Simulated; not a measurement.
# CrSi4Mo: a closer look at a trial structure, part 4 of 4

Aim: for this structure of CrSi4Mo, compute bands, density of states and charges, tighten the relaxation, test it by its phonons and repeat the electronic structure at other levels of theory.

DFT PBE, scalar-relativistic, plane waves, PAW. The steps go on from the part before.

**7. The same geometry with r2SCAN**

Contents of input.yaml:

```yaml
crystal:
  lattice:
    - [3.1557819826, 0.0, 0.0]
    - [0.0, 3.1557819826, 0.0]
    - [0.0, 0.0, 7.7049274519]
  atoms:
    - { symbol: Cr, position: [0.5, 0.5, 0.5] }
    - { symbol: Si, position: [0.0, 0.0, 0.6577907231] }
    - { symbol: Si, position: [0.5, 0.5, 0.1720999795] }
    - { symbol: Si, position: [0.0, 0.0, 0.3422092769] }
    - { symbol: Si, position: [0.5, 0.5, 0.8279000205] }
    - { symbol: Mo, position: [0.0, 0.0, 0.0] }
basis:
  ecutwfc: 500
kpoints:
  mp_grid: { grid: [12, 12, 6] }
  band_path:
    path:
      - [[0.0, 0.0, 0.0], [0.0, 0.5, 0.0], [0.5, 0.5, 0.0], [0.0, 0.0, 0.0], [0.0, 0.0, 0.5], [0.0, 0.5, 0.5], [0.5, 0.5, 0.5], [0.0, 0.0, 0.5]]
      - [[0.0, 0.5, 0.0], [0.0, 0.5, 0.5]]
      - [[0.5, 0.5, 0.0], [0.5, 0.5, 0.5]]
    npoints: 14
hamiltonian:
  xc: r2scan
scf:
  occupations: { method: gaussian, width: 0.1 }
  n_extra_bands: 15
output:
  forces: true
  stress: true
  eigenvalues: true
  populations: true
  dos: { projected: true, de: 0.02, nscf_kmesh: { grid: [15, 15, 8] } }
  bader: true
  write_density: true
  write_potential: true
  elf: true
  volumetric_format: npy
```

Run with:

```sh
> dft run input.yaml --threads 1 --pin off --max-ram 2560MiB --backend cpu --events-out ev --progress --plain --runs-dir out
```

The log of the run:

```text
Warning: RAYON_NUM_THREADS=1 ignored (pool sized by the plan → 1); use --threads N
scf.n_extra_bands = 15 over 22 filled bands (N_el = 44.0): the run solves 37 bands
Engine: dft, x86_64-unknown-linux-gnu
Pseudopotentials: kind: paw
Pseudopotential: Cr, paw, valence charge 14, recommended cutoff 500 eV (meta_gga), Cr.paw
Pseudopotential: Si, paw, valence charge 4, recommended cutoff 500 eV (meta_gga), Si.paw
Pseudopotential: Mo, paw, valence charge 14, recommended cutoff 500 eV (meta_gga), Mo.paw
Functional definition: r2SCAN
  parameter k0 = 0.174
  parameter k1 = 0.065
  parameter a1 = 4.9479
  exchange = r2scan_x(k0 = k0, k1 = k1, a1 = a1)
  correlation = r2scan_c
Crystal: 6 atoms, lattice volume = 76.733 Å³
Basis set: ecut = 500 eV, 1897 PW (Γ), exchange–correlation on 96×96×240 points (64 copies of the dense FFT grid, shifted against one another)
Bands: 37, of which v1, the nominal top of the filled ones, is band 22 counted from 1 (21 counted from 0)
Symmetry: 16 space group operations
Space group: P4/mmm (ITA 123), of the structure as read, at distance tolerance 4.2e-5 Å
k-points: 112 of 864
Non-local potential: Cr, projectors of the file, l = 0: 3, l = 1: 2, l = 2: 3, l = 3: 1
Non-local potential: Si, projectors of the file, l = 0: 2, l = 1: 2, l = 2: 2
Non-local potential: Mo, projectors of the file, l = 0: 3, l = 1: 2, l = 2: 2, l = 3: 1
PAW form: soft (Blöchl's): semilocal exchange-correlation on the pseudo side does not see the compensation charge
PAW frozen core: Cr, regenerated for the run's functional (the file was generated under x = pbe(κ = 0.804, μ = 0.2195149727645171), c = pbe(β = 0.06672455060314922))
PAW frozen core: Si, regenerated for the run's functional (the file was generated under x = pbe(κ = 0.804, μ = 0.2195149727645171), c = pbe(β = 0.06672455060314922))
PAW frozen core: Mo, regenerated for the run's functional (the file was generated under x = pbe(κ = 0.804, μ = 0.2195149727645171), c = pbe(β = 0.06672455060314922))
PAW one-centre angular grid: Cr, 590 points (default); XC on 160 Gauss nodes
PAW one-centre angular grid: Si, 302 points (default); XC on 160 Gauss nodes
PAW one-centre angular grid: Mo, 590 points (default); XC on 160 Gauss nodes
Initial density: superposition of atomic densities (neutral atoms: chi_scale 0, normalization atom), corrected by the library's trained network
Initial wavefunctions: pseudopotential atomic-orbital guess
Functional: x = r2scan, c = r2scan; τ floored in thin density (d = 2e-4 eV/Å³)
SCF iter   1: F=—  HF=-10908.587227 eV  |F-HF|=—  |Δ(HF+E_count)|=         —  Δρ=1.19e-2  dr2=1.32e-1  dr2_τ=6.91e-2  ethr=1.77e-3  ⟨swp⟩=5.3  Hψ=18175  notcnv=0  defer=166
preconditioner: auto → Kerker (q_TF=auto, 2.487 Å⁻¹)  [metal: Δε(μ)=0.039 eV  Ē_g=10.017 eV  σ=0.100 eV  W_gap=0.22  n_scr=18 (ndim 8)  ℏωp=22.4 eV  f_vac=0.000  D(μ)=0.51/eV (n_scr^D=2)]
SCF iter   2: F=—  HF=-10908.664650 eV  |F-HF|=—  |Δ(HF+E_count)|=   7.74e-2  Δρ=1.51e-2  dr2=2.23e-1  dr2_τ=6.57e-3  ethr=2.99e-4  ⟨swp⟩=2.8  Hψ=8194  notcnv=0  defer=884
SCF iter   3: F=—  HF=-10908.649096 eV  |F-HF|=—  |Δ(HF+E_count)|=   1.56e-2  Δρ=4.98e-3  dr2=1.51e-2  dr2_τ=4.97e-4  ethr=2.99e-4  ⟨swp⟩=2.0  Hψ=4423  notcnv=0  defer=884
SCF iter   4: F=—  HF=-10908.649110 eV  |F-HF|=—  |Δ(HF+E_count)|=   1.37e-5  Δρ=2.86e-3  dr2=4.79e-3  dr2_τ=1.40e-4  ethr=3.44e-5  ⟨swp⟩=1.0  Hψ=3375  notcnv=0  defer=882
SCF iter   5: F=—  HF=-10908.648777 eV  |F-HF|=—  |Δ(HF+E_count)|=   3.32e-4  Δρ=4.38e-4  dr2=2.55e-4  dr2_τ=7.35e-6  ethr=1.09e-5  ⟨swp⟩=2.7  Hψ=5707  notcnv=0  defer=882
SCF iter   6: F=—  HF=-10908.648751 eV  |F-HF|=—  |Δ(HF+E_count)|=   2.66e-5  Δρ=1.87e-4  dr2=5.49e-5  dr2_τ=1.36e-6  ethr=5.80e-7  ⟨swp⟩=1.0  Hψ=3278  notcnv=0  defer=882
SCF iter   7: F=—  HF=-10908.648756 eV  |F-HF|=—  |Δ(HF+E_count)|=   5.28e-6  Δρ=3.89e-5  dr2=1.27e-6  dr2_τ=2.05e-8  ethr=1.25e-7  ⟨swp⟩=1.1  Hψ=3868  notcnv=0  defer=882
SCF iter   8: F=-10908.648757 eV  HF=-10908.648757 eV  |F-HF|=1.16e-8  |Δ(HF+E_count)|=   1.34e-6  Δρ=8.00e-6  dr2=5.42e-8  dr2_τ=1.87e-9  ethr=2.27e-10  ⟨swp⟩=12.2  Hψ=29458  notcnv=0
SCF 1 converged in 8 iterations: F = -10908.648757 eV  dr2 = 5.42e-8
NSCF: frozen V_eff on 129 k-points
NSCF: frozen V_eff on 180 k-points
SCF converged after 8 iterations
Free energy (F): -10908.648757 eV
Harris-Foulkes:  -10908.648757 eV  (|F-HF|=1.16e-8)
Internal energy: -10908.646649 eV  (E = F + TS)
E sigma→0 (E₀):  -10908.647703 eV
Entropy (-TS):   -0.002108 eV (-0.351 meV/atom)
Fermi energy:    15.402120 eV
--- Per-component energies (eV) ---
  E_band       = -219.808050
  E_kinetic    = 963.886271
  E_local      = -2919.169716  (includes V_loc(G=0)·N_el)
  E_nonlocal   = 316.505356
  E_hartree    = 1226.386399
  E_xc         = -530.640072
  E_vxc        = -669.615505  (∫ρ·V_xc dr)
  E_paw        = -6498.186893  (= ΣΔE_a)
  E_vpaw       = -402.923565  (= ΣTr[D̂ρ^β])
  E_aug_tail   = 0.000270  (compensation charges beyond the density's cutoff)
  E_vtau       = 38.746103  (kinetic-family band-sum trace: ∫τ·v_τ [+ j·A + Jᵃ·Aᵃ] dr)
  E_ewald      = -3466.629002
  E_core_change = -0.799263  (= ΣΔE_core)
  E_smearing   = -0.002108  (= −TS)
  E_closure    = 0.000000  (closes the sum)
  Σ components = -10908.648757   (vs F -10908.648757, Δ=0.00e0)
--- Forces (eV/Å), atoms counted from 1 ---
  atom   1  Cr     0.00000000    -0.00000000     0.00000000
  atom   2  Si     0.00000000     0.00000000    -0.10447263
  atom   3  Si     0.00000000     0.00000000    -0.06725179
  atom   4  Si     0.00000000     0.00000000     0.10447263
  atom   5  Si     0.00000000     0.00000000     0.06725179
  atom   6  Mo    -0.00000000     0.00000000     0.00000000
  max |Σ_I F_I| component: 1.39e-17 eV/Å
--- Stress (GPa, compression-positive) ---
       -3.864047       0.000000       0.000000
        0.000000      -3.864047       0.000000
        0.000000       0.000000      -5.239621
  P = ⅓ Tr σ = -4.3226 GPa (-43.226 kbar)
--- Band table (eV; the first three rows and the last of 112) ---
  k-point 0: bands = ["-58.9867", "-47.2090", "-29.1677", "-29.1677", "-29.0584", "-20.6851", "-20.5200", "-20.5200", "0.8938", "2.8618", "4.5959", "8.9284", "11.8855", "11.9178", "12.9033", "12.9033", "13.2261", "13.4596", "14.8258", "14.8258", "14.8606", "14.8606", "15.2309", "16.0419", "18.7021", "18.9373", "19.0139", "19.1493", "19.1493", "19.9800", "19.9800", "21.1922", "21.3297", "21.3431", "24.0640", "25.1768", "25.1768"]
  k-point 1: bands = ["-58.9867", "-47.2091", "-29.1677", "-29.1677", "-29.0584", "-20.6851", "-20.5200", "-20.5200", "0.9697", "2.5733", "4.9815", "8.5334", "11.9275", "12.2170", "12.9518", "12.9518", "13.2046", "13.4933", "14.2990", "14.2990", "15.2316", "15.4745", "15.4745", "16.0409", "18.1610", "18.5803", "18.5803", "19.0587", "19.5915", "20.2511", "20.5649", "20.5649", "21.0297", "21.9666", "24.4097", "24.4097", "24.6665"]
  k-point 2: bands = ["-58.9867", "-47.2091", "-29.1677", "-29.1677", "-29.0584", "-20.6851", "-20.5200", "-20.5200", "1.1919", "2.0598", "5.7844", "7.6857", "11.9479", "12.8011", "13.0858", "13.0858", "13.1613", "13.5573", "13.8644", "13.8644", "15.2330", "16.0389", "16.1796", "16.1796", "17.7413", "17.7578", "17.7578", "19.1534", "19.3793", "20.2022", "20.6299", "21.4332", "21.4332", "22.1390", "23.4232", "23.4232", "25.8774"]
  k-point 111: bands = ["-58.9775", "-47.1609", "-29.2264", "-29.2264", "-29.0435", "-20.7868", "-20.7868", "-20.6062", "5.9959", "6.4013", "8.3961", "8.3961", "9.1041", "9.1041", "9.1163", "9.1553", "12.2042", "12.4582", "12.4582", "12.6863", "13.6555", "13.6555", "15.7148", "16.5318", "16.6191", "18.1978", "18.2602", "18.4177", "18.6592", "18.6592", "19.3438", "19.3438", "20.6380", "21.5884", "26.0195", "26.0195", "26.1224"]
--- Löwdin populations: 6 sites ---
  site symbol       q [e]
     0     Cr     13.9268
     1     Si      3.8881
     2     Si      3.8629
     3     Si      3.8881
     4     Si      3.8629
     5     Mo     14.0894
  spilling = 0.010953 (of n_electrons = 44.000000)
--- Bader charges: 6 sites ---
  site symbol  charge [e]  shift [e]
     0     Cr      0.4310     0.0050
     1     Si     -0.1819     0.0020
     2     Si     -0.1097     0.0011
     3     Si     -0.1819     0.0020
     4     Si     -0.1093     0.0011
     5     Mo      0.1518     0.0034
  estimated error of the sums over rays = 9.1e-4 e
```

Run time: 2.7 min. Hardware: 1 thread of Intel Xeon at 2.70GHz, shared host; peak memory 0.8 GiB.

By site:

```
atom  Löwdin electrons  Bader charge (e)  Bader volume (Å³)
 Cr1             13.93             +0.43               10.5
 Si2              3.89             -0.18               13.2
 Si3              3.86             -0.11               12.8
 Si4              3.89             -0.18               13.2
 Si5              3.86             -0.11               12.8
 Mo6             14.09             +0.15               14.2
```

The Löwdin counts miss 0.48 of the 44 electrons, which the atomic orbitals do not span, so they are no charges.

bands.tsv at the labelled points (eV, zero at the Fermi level; the bands nearest the Fermi level):

```
point  band 19  band 20  band 21  band 22  band 23  band 24  band 25  band 26
    Γ    -0.58    -0.58    -0.54    -0.54    -0.17     0.64     3.30     3.54
    X    -2.15    -1.96    -0.69    -0.66     1.13     2.23     2.55     3.23
    M    -2.74    -2.74    -1.84    -1.84     1.22     1.68     2.52     2.58
    Γ    -0.58    -0.58    -0.54    -0.54    -0.17     0.64     3.30     3.54
    Z    -1.76    -1.76    -0.17     0.64     1.53     1.53     1.56     1.56
    R    -2.21    -2.02    -0.56    -0.48     1.24     2.47     3.35     3.42
    A    -2.94    -2.72    -1.75    -1.75     0.31     1.13     1.22     2.80
    Z    -1.76    -1.76    -0.17     0.64     1.53     1.53     1.56     1.56
    X    -2.15    -1.96    -0.69    -0.66     1.13     2.23     2.55     3.23
    R    -2.21    -2.02    -0.56    -0.48     1.24     2.47     3.35     3.42
    M    -2.74    -2.74    -1.84    -1.84     1.22     1.68     2.52     2.58
    A    -2.94    -2.72    -1.75    -1.75     0.31     1.13     1.22     2.80
```

States per cell in windows of 1 eV, from dos.tsv and pdos.tsv (zero at the Fermi level):

```
from  to  total  Cr 3d  Si 3s  Si 3p  Mo 4d
  -8  -7   1.09   0.09   0.30   0.49   0.17
  -7  -6   1.99   0.15   0.16   1.33   0.27
  -6  -5   1.77   0.14   0.12   1.19   0.25
  -5  -4   1.65   0.17   0.26   0.75   0.36
  -4  -3   2.81   0.37   0.34   1.08   0.85
  -3  -2   6.50   1.67   0.30   2.39   1.87
  -2  -1   4.13   1.84   0.12   1.08   0.95
  -1   0   1.61   0.85   0.02   0.17   0.53
   0   1   1.21   0.61   0.08   0.27   0.22
   1   2   3.61   1.69   0.38   0.73   0.64
   2   3   4.20   0.91   0.72   1.06   1.13
   3   4   3.71   0.50   0.50   1.21   0.69
   4   5   3.05   0.25   0.34   1.17   0.39
   5   6   3.03   0.14   0.34   1.32   0.28
```

Below -8 eV lie 22 or so more states.

Density in a lattice plane of the grid's cell (edges 3.16 and 7.70 Å, at 0.000 of the third edge), which holds Si and Mo.

Ten even steps from '0' (0.05 e/Å³) to '9' (6.19 e/Å³):
```
9730000037
3210000012
0000000000
0000000000
0000000000
0000000000
0000000000
0000000000
0000000000
0000000000
0000000000
0000000000
0000000000
0000000000
0000000000
0000000000
0000000000
3210000012
9730000037
9951000159
```
Columns run along the first of these edges and rows up along the second, over one cell in 10 and 20 even steps from the bottom left corner. Atoms in the plane (fractional): Si at (0.00, 0.66), Si at (0.00, 0.34), Mo at (0.00, 0.00).

ELF in the same plane.

Ten even steps from '0' (0.11) to '9' (0.73):
```
8981141189
6521343125
1223333322
9874212478
9985101589
3255202552
6247535742
1378646873
6787545787
7776444677
6787545787
1378646873
6247535742
3255202552
9985101589
9874212478
1223333322
6521343125
8981141189
1782131287
```
Columns run along the first of these edges and rows up along the second, over one cell in 10 and 20 even steps from the bottom left corner. Atoms in the plane (fractional): Si at (0.00, 0.66), Si at (0.00, 0.34), Mo at (0.00, 0.00).

Both are smooth fields of the valence electrons: close to the nuclei they are not physical.

Outside the cores ELF peaks at 0.77 on the Si–Mo line, 0.9 Å from Si; 0.77 on the Si–Cr line, 0.8 Å from Si.

**8. The same system, input altered**

Contents of input.yaml:

```yaml
crystal:
  lattice:
    - [3.1557819826, 0.0, 0.0]
    - [0.0, 3.1557819826, 0.0]
    - [0.0, 0.0, 7.7049274519]
  atoms:
    - { symbol: Cr, position: [0.5, 0.5, 0.5] }
    - { symbol: Si, position: [0.0, 0.0, 0.6577907231] }
    - { symbol: Si, position: [0.5, 0.5, 0.1720999795] }
    - { symbol: Si, position: [0.0, 0.0, 0.3422092769] }
    - { symbol: Si, position: [0.5, 0.5, 0.8279000205] }
    - { symbol: Mo, position: [0.0, 0.0, 0.0] }
basis:
  ecutwfc: 500
kpoints:
  mp_grid: { grid: [12, 12, 6] }
hamiltonian:
  xc: r2scan
scf:
  occupations: { method: fermi_dirac, width: 0.3 }
  n_extra_bands: 0
  max_iter: 75
output:
  forces: true
  eigenvalues: true
  stress: true
```

Run with:

```sh
> dft run input.yaml --threads 1 --pin off --max-ram 2560MiB --backend cpu --events-out ev --progress --plain --runs-dir out
```

The log of the run:

```text
Error: inconsistent input (scf.n_extra_bands, scf.occupations.method): n_bands = 22 leaves no empty band above the 22 bands per channel that the deck's 44 electrons occupy, and the occupations search for the Fermi level (a smearing at a finite width, or tetrahedra): a level found among occupied bands alone can fill a metal as an insulator; raise scf.n_extra_bands until at least 23 bands are solved (omitted, it auto-derives to 30) (see scf.n_extra_bands in the input reference)
```

Wall time 0.44 s (1 thread of Intel Xeon at 2.70GHz, shared host); peak memory 0.093 GiB.

**9. What went wrong**

The program refused the input before any cycle. Its message: «inconsistent input (scf.n_extra_bands, scf.occupations.method): n_bands = 22 leaves no empty band above the 22 bands per channel that the deck's 44 electrons occupy ...»

The suspect setting: scf.occupations.method is fermi_dirac; scf.occupations.width is 0.3; scf.n_extra_bands is 0. Too few bands are solved: occupations with a smearing or a moment need empty bands above the filled ones.


**10. Comparison of the levels of theory**

```
 level  gap (eV)  pressure (GPa)  CPU time  against the first
   PBE      0.00             0.0   1.8 min                × 1
r2SCAN      0.00            -4.3   2.7 min              × 1.6
```

All at the geometry relaxed with the first.

**11. Results**

What follows sums up all 4 parts.

| quantity | value |
| --- | --- |
| gap | none (metal) |
| states at the Fermi level | 0.57 per eV per cell |
| Bader charges | Cr +0.39, Si -0.17 to -0.09, Mo +0.12 e |
| highest frequency on the q mesh | 478 cm⁻¹ |
| zero-point energy | 54.1 meV/atom |
| S and C_V at 300 K | 2.37 and 2.54 k_B/atom |
| gap (r2SCAN) | none (metal) |
| states at the Fermi level (r2SCAN) | 0.36 per eV per cell |
| Bader charges (r2SCAN) | Cr +0.43, Si -0.18 to -0.11, Mo +0.15 e |

It comes out metallic. Of the projected weight within 0.25 eV of the Fermi level, the largest part is Cr 3d (42 %) and Mo 4d (29 %). Bader charges reach 0.4 e, so charge transfer in this metal is small. On the 2×2×1 q mesh all modes are real. The q mesh is coarse, so values between its points are rough. At 300 K the heat capacity has reached 85 % of the Dulong–Petit value. All levels find a metal. At this fixed cell r2SCAN gives -4.3 GPa, so it would relax to a smaller volume. Spin polarisation is off in the runs that give these values; a magnetic solution could lie lower. In a metal such response values depend on mesh and smearing, which were not converged here.
